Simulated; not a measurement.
**Sb: response to strain**

Aim: deform Sb (zz strain of +2 %) and compute stress, forces and field gradients with LAPW, PAW and all-electron datasets made for the crystal.

Program: an electronic-structure code. Level of theory: DFT PBE, scalar-relativistic. These are calculated values, not measurements.

## Step 1: Starting point

Symmetry: Pm-3m, No. 221, cubic system. Conventional cell: a = 3.160 Å, b = 3.160 Å, c = 3.160 Å, α = 90.00°, β = 90.00°, γ = 90.00°. Sb (site symmetry m-3m) has 6 Sb at 3.16 Å as nearest neighbours.

Coordinates:

```cif
data_structure
_symmetry_space_group_name_H-M 'Pm-3m'
_symmetry_Int_Tables_number 221
_cell_length_a 3.1600
_cell_length_b 3.1600
_cell_length_c 3.1600
_cell_angle_alpha 90.000
_cell_angle_beta 90.000
_cell_angle_gamma 90.000
_cell_volume 31.55
loop_
_atom_site_label
_atom_site_type_symbol
_atom_site_symmetry_multiplicity
_atom_site_Wyckoff_symbol
_atom_site_fract_x
_atom_site_fract_y
_atom_site_fract_z
_atom_site_occupancy
Sb1 Sb 1 a 0.00000 0.00000 0.00000 1
```

The file gives the conventional cell by its symmetry; the runs use the cell typed in the input.

## Step 2: The deformed structure

Space group Pm-3m before, P4/mmm after.

## Step 3: LAPW, all electrons

input.yaml reads:

```yaml
crystal:
  lattice:
    - [3.16, 0.0, 0.0]
    - [0.0, 3.16, 0.0]
    - [0.0, 0.0, 3.2232]
  atoms:
    - { symbol: Sb, position: [0.0, 0.0, 0.0] }
kpoints:
  mp_grid: { grid: [13, 13, 13] }
  band_path:
    path:
      - [0.0, 0.0, 0.0]
      - [0.0, 0.5, 0.0]
      - [0.5, 0.5, 0.0]
      - [0.0, 0.0, 0.0]
      - [0.0, 0.0, 0.5]
      - [0.0, 0.5, 0.5]
      - [0.5, 0.5, 0.5]
      - [0.0, 0.0, 0.5]
      - [0.0, 0.5, 0.0]
    npoints: 5
scf:
  occupations: { method: fermi_dirac, width: 0.05 }
hamiltonian:
  xc: pbe
  pseudopotentials: { kind: all_electron, lapw: { basis_error: 0.001 } }
output:
  forces: true
  stress: true
  eigenvalues: true
```

Launch:

```
dft run input.yaml --threads 1 --pin off --max-ram 3072MiB --backend cpu --events-out ev --progress --plain --runs-dir out
```

The program printed, shortened:

```text
LAPW: plane waves up to 6.952 Å⁻¹, error target 1.0e-3 eV per atom; small_component_spin mean_spin; Sb in spheres of 1.580 Å, 23 of its electrons in bands, Dirac shells []
[...]
Pseudopotentials: kind: all_electron
Pseudopotential: Sb, LAPW, valence charge 23, Koelling and Harmon's equation, gaussian nucleus
Functional definition: PBE
[...]
Crystal: 1 atoms, lattice volume = 32.186 Å³
Basis set: ecut = 184.1340080007103 eV, 179 PW (Γ), exchange–correlation at level 2
Bands: 16, of which v1, the nominal top of the filled ones, is band 12 counted from 1 (11 counted from 0)
Symmetry: 16 space group operations
Space group: P4/mmm (ITA 123), of the structure as read, at distance tolerance 3.2e-5 Å
k-points: 196 of 2197
[...]
SCF iter   1: F=—  HF=-176368.126500 eV  |F-HF|=—  |Δ(HF+E_count)|=         —  Δρ=8.06e-3  dr2=1.48e-2  ethr=6.44e-5  ⟨swp⟩=3.2  Hψ=21858  notcnv=0
[...]
SCF iter   6: F=-176368.129636 eV  HF=-176368.129636 eV  |F-HF|=4.07e-9  |Δ(HF+E_count)|=   9.90e-7  Δρ=2.19e-6  dr2=1.38e-9  ethr=1.20e-9  ⟨swp⟩=3.0  Hψ=9233  notcnv=0
[...]
NSCF: frozen V_eff on 41 k-points
SCF converged after 6 iterations
Free energy (F): -176368.129636 eV
[...]
E sigma→0 (E₀):  -176368.128041 eV
Entropy (-TS):   -0.003190 eV (-3.190 meV/atom)
Fermi energy:    11.373295 eV
[...]
--- Forces (eV/Å), atoms counted from 1 ---
  atom   1  Sb    -0.00000000     0.00000000    -0.00000000
[...]
--- Stress (GPa, compression-positive) ---
       -2.416473       0.000000       0.000000
        0.000000      -2.416473       0.000000
        0.000000       0.000000      -4.973197
  P = ⅓ Tr σ = -3.2687 GPa (-32.687 kbar)
--- Band table (eV; the first three rows and the last of 196) ---
  k-point 0: bands = ["-132.9301", "-85.8962", "-85.8956", "-85.8956", "-17.7944", "-17.7798", "-17.6544", "-17.6544", "-17.6516", "-0.5111", "14.0547", "14.5647", "14.5647", "18.1466", "18.4772", "19.2099"]
[...]
```

Run time: 14 s. Hardware: 1 thread of Intel Xeon Platinum 8259CL at 2.50GHz (Skylake/Cascade Lake), shared host; peak memory 0.39 GiB.

In short: pressure -3.27 GPa; no gap.

## Step 4: PAW with frozen cores

input.yaml reads:

```yaml
crystal:
  lattice:
    - [3.16, 0.0, 0.0]
    - [0.0, 3.16, 0.0]
    - [0.0, 0.0, 3.2232]
  atoms:
    - { symbol: Sb, position: [0.0, 0.0, 0.0] }
kpoints:
  mp_grid: { grid: [13, 13, 13] }
scf:
  occupations: { method: fermi_dirac, width: 0.05 }
hamiltonian:
  xc: pbe
  pseudopotentials: { kind: paw }
output:
  forces: true
  stress: true
  eigenvalues: true
  efg: { contact_densities: true }
  write_density: true
  write_potential: true
  elf: true
  volumetric_format: npy
```

Launch:

```
dft run input.yaml --threads 1 --pin off --max-ram 3072MiB --backend cpu --events-out ev --progress --plain --runs-dir out
```

The program printed, shortened:

```text
Sb: output.efg is read without spin–orbit coupling, which moves field gradients at and beside such atoms by some per cent and up to a factor of two; PAW files take it under magnetization.noncollinear and magnetization.spin_orbit
[...]
Pseudopotentials: kind: paw
Pseudopotential: Sb, paw, valence charge 15, recommended cutoff 420 eV (normal)
Functional definition: PBE
[...]
Crystal: 1 atoms, lattice volume = 32.186 Å³
Basis set: ecut = 420 eV, 619 PW (Γ), exchange–correlation on 48×48×48 points (8 copies of the dense FFT grid, shifted against one another)
Bands: 12, of which v1, the nominal top of the filled ones, is band 8 counted from 1 (7 counted from 0)
Symmetry: 16 space group operations
Space group: P4/mmm (ITA 123), of the structure as read, at distance tolerance 3.2e-5 Å
k-points: 196 of 2197
[...]
SCF converged after 6 iterations
Free energy (F): -6484.426977 eV
[...]
E sigma→0 (E₀):  -6484.425384 eV
Entropy (-TS):   -0.003187 eV (-3.187 meV/atom)
Fermi energy:    8.899838 eV
[...]
--- Forces (eV/Å), atoms counted from 1 ---
  atom   1  Sb    -0.00000000    -0.00000000     0.00000000
[...]
--- Stress (GPa, compression-positive) ---
       -2.424833       0.000000       0.000000
        0.000000      -2.424833       0.000000
        0.000000       0.000000      -4.979716
  P = ⅓ Tr σ = -3.2765 GPa (-32.765 kbar)
--- PAW observables at the nuclei: V_zz in 10²¹ V/m², potentials from the cell's mean, atoms counted from 1 ---
  atom   1  Sb V_zz =    +0.767443   η = 0.0000   by run symmetry: allowed
            electrostatic potential = -8408.599381 V   contact ρ = 1350128.179439 e/Å³
--- Band table (eV; the first three rows and the last of 196) ---
  k-point 0: bands = ["-20.2639", "-20.2493", "-20.1238", "-20.1238", "-20.1211", "-2.9850", "11.5830", "12.0932", "12.0932", "15.6682", "15.9982", "16.7269"]
[...]
```

It took 6.2 s on 1 thread of Intel Xeon Platinum 8259CL at 2.50GHz (Skylake/Cascade Lake), shared host; peak memory 0.45 GiB.

In short: pressure -3.28 GPa; no gap; Vzz Sb 0.77 (η = 0.00) (10²¹ V/m²).

Density in a lattice plane of the grid's cell (edges 3.16 and 3.22 Å, at 0.000 of the third edge), which holds Sb.

Ten even steps from ' ' (0.05 e/Å³) to '@' (23.09 e/Å³):
```
%%##++--..                              ..--++##
++==--::..                              ..::--==
::::....                                  ....::
....                                          ..
                                                
                                                
                                                
                                                
                                                
                                                
                                                
                                                
                                                
                                                
                                                
....                                          ..
::::....                                  ....::
++==--::..                              ..::--==
%%##++--..                              ..--++##
@@%%**--::..                          ..::--**%%
```
Columns run along the first of these edges and rows up along the second, over one cell in 24 and 20 even steps from the bottom left corner. Atoms in the plane (fractional): Sb at (0.00, 0.00).

ELF in the same plane.

Ten even steps from ' ' (0.00) to '@' (0.55):
```
        ::--++**##%%@@@@@@@@@@%%##**++--::      
      ..--==****##%%@@@@@@@@@@%%##****==--..    
....::--==++**##%%@@@@%%%%%%@@@@%%##**++==--::..
----==++++**####%%%%%%######%%%%%%####**++++==--
++++******####%%%%%%##******##%%%%%%####******++
############%%%%%%##++++==++++##%%%%%%##########
%%%%%%%%%%%%%%##**++==------==++**##%%%%%%%%%%%%
@@@@@@@@@@%%##**++==--::::::--==++**##%%@@@@@@@@
@@@@@@@@%%##**++==--::......::--==++**##%%@@@@@@
@@@@@@%%%%##**==--::::......::::--==**##%%%%@@@@
@@@@@@@@%%##**++==--::......::--==++**##%%@@@@@@
@@@@@@@@@@%%##**++==--::::::--==++**##%%@@@@@@@@
%%%%%%%%%%%%%%##**++==------==++**##%%%%%%%%%%%%
############%%%%%%##++++==++++##%%%%%%##########
++++******####%%%%%%##******##%%%%%%####******++
----==++++**####%%%%%%######%%%%%%####**++++==--
....::--==++**##%%@@@@%%%%%%@@@@%%##**++==--::..
      ..--==****##%%@@@@@@@@@@%%##****==--..    
        ::--++**##%%@@@@@@@@@@%%##**++--::      
        ..--++**##%%@@@@@@@@@@%%##**++--..      
```
Columns run along the first of these edges and rows up along the second, over one cell in 24 and 20 even steps from the bottom left corner. Atoms in the plane (fractional): Sb at (0.00, 0.00).

Both are smooth fields of the valence electrons: close to the nuclei they are not physical.

Outside the cores ELF peaks at 0.55 on the Sb–Sb line, 1.4 Å from Sb.

## Step 5: All-electron PAW on datasets made for the crystal

input.yaml: that of step 4 with these lines changed.

```diff
@@ -13,3 +13,3 @@
   xc: pbe
-  pseudopotentials: { kind: paw }
+  pseudopotentials: { kind: all_electron, datasets: crystal }
 output:
@@ -19,5 +19 @@
   efg: { contact_densities: true }
-  write_density: true
-  write_potential: true
-  elf: true
-  volumetric_format: npy
```

Launch:

```
dft run input.yaml --threads 1 --pin off --max-ram 3072MiB --backend cpu --events-out ev --progress --plain --runs-dir out
```

The program printed, shortened:

```text
[...]
Sb: output.efg is read without spin–orbit coupling, which moves field gradients at and beside such atoms by some per cent and up to a factor of two; PAW files take it under magnetization.noncollinear and magnetization.spin_orbit
[...]
Pseudopotentials: kind: all_electron
Pseudopotential: Sb, paw, valence charge 15, recommended cutoff 140 eV (normal), Koelling and Harmon's equation, gaussian nucleus
Functional definition: PBE
[...]
Crystal: 1 atoms, lattice volume = 32.186 Å³
Basis set: ecut = 140 eV, 123 PW (Γ), exchange–correlation on 30×30×30 points (8 copies of the dense FFT grid, shifted against one another)
Bands: 7, of which v1, the nominal top of the filled ones, is band 3 counted from 1 (2 counted from 0)
Symmetry: 16 space group operations
Space group: P4/mmm (ITA 123), of the structure as read, at distance tolerance 3.2e-5 Å
k-points: 196 of 2197
[...]
Fermi energy:    11.373342 eV
[...]
  The terms above E_closure are by the made datasets' own strengths, without shells solved beside the bands.
--- Forces (eV/Å), atoms counted from 1 ---
  atom   1  Sb    -0.00000000     0.00000000     0.00000000
[...]
--- Stress (GPa, compression-positive) ---
       -2.418371       0.000000       0.000000
        0.000000      -2.418371       0.000000
        0.000000       0.000000      -4.975277
  P = ⅓ Tr σ = -3.2707 GPa (-32.707 kbar)
  It holds what live shells' own plane waves past their cutoff add
--- PAW observables at the nuclei: V_zz in 10²¹ V/m², potentials from the cell's mean, atoms counted from 1 ---
  atom   1  Sb V_zz =    +0.800397   η = 0.0000   by run symmetry: allowed
            electrostatic potential = -8408.580321 V   contact ρ = 1350013.208101 e/Å³
--- Band table (eV; the first three rows and the last of 196) ---
  k-point 0: bands = ["-0.5110", "14.0548", "14.5648", "14.5648", "18.1465"]
[...]
```

Run time: 7.1 s. Hardware: 1 thread of Intel Xeon Platinum 8259CL at 2.50GHz (Skylake/Cascade Lake), shared host; peak memory 0.41 GiB.

Result: pressure -3.27 GPa; no gap; Vzz Sb 0.80 (η = 0.00) (10²¹ V/m²).

## Step 6: Stress and forces compared

Stress (GPa, compression positive):

```csv
method,xx,yy,zz,yz,xz,xy
LAPW,-2.42,-2.42,-4.97,0.00,0.00,0.00
PAW,-2.42,-2.42,-4.98,0.00,0.00,0.00
crystal datasets,-2.42,-2.42,-4.98,0.00,0.00,0.00
```

```
          method  pressure (GPa)  Vzz Sb (10²¹ V/m²)  SCF cycles, all passes
            LAPW           -3.27                   –                       6
             PAW           -3.28                0.77                       6
crystal datasets           -3.27                0.80                       6
```

## Step 7: What came out

| quantity | value |
| --- | --- |
| pressure | LAPW -3.27, PAW -3.28, crystal datasets -3.27 GPa |
| largest shear or deviatoric stress (LAPW) | 1.70 GPa |

In words: The largest part of the stress beyond the pressure is 1.70 GPa in size, in the zz component. No run of the undeformed cell stands beside it, so the pressure holds what the given cell had before the change. PAW: stress within 0.01 GPa of LAPW. Crystal datasets: stress within 0.01 GPa of LAPW. Spin-orbit coupling is left out, though the cell holds Sb; in elements this heavy it can shift bands and gaps by tenths of an eV.
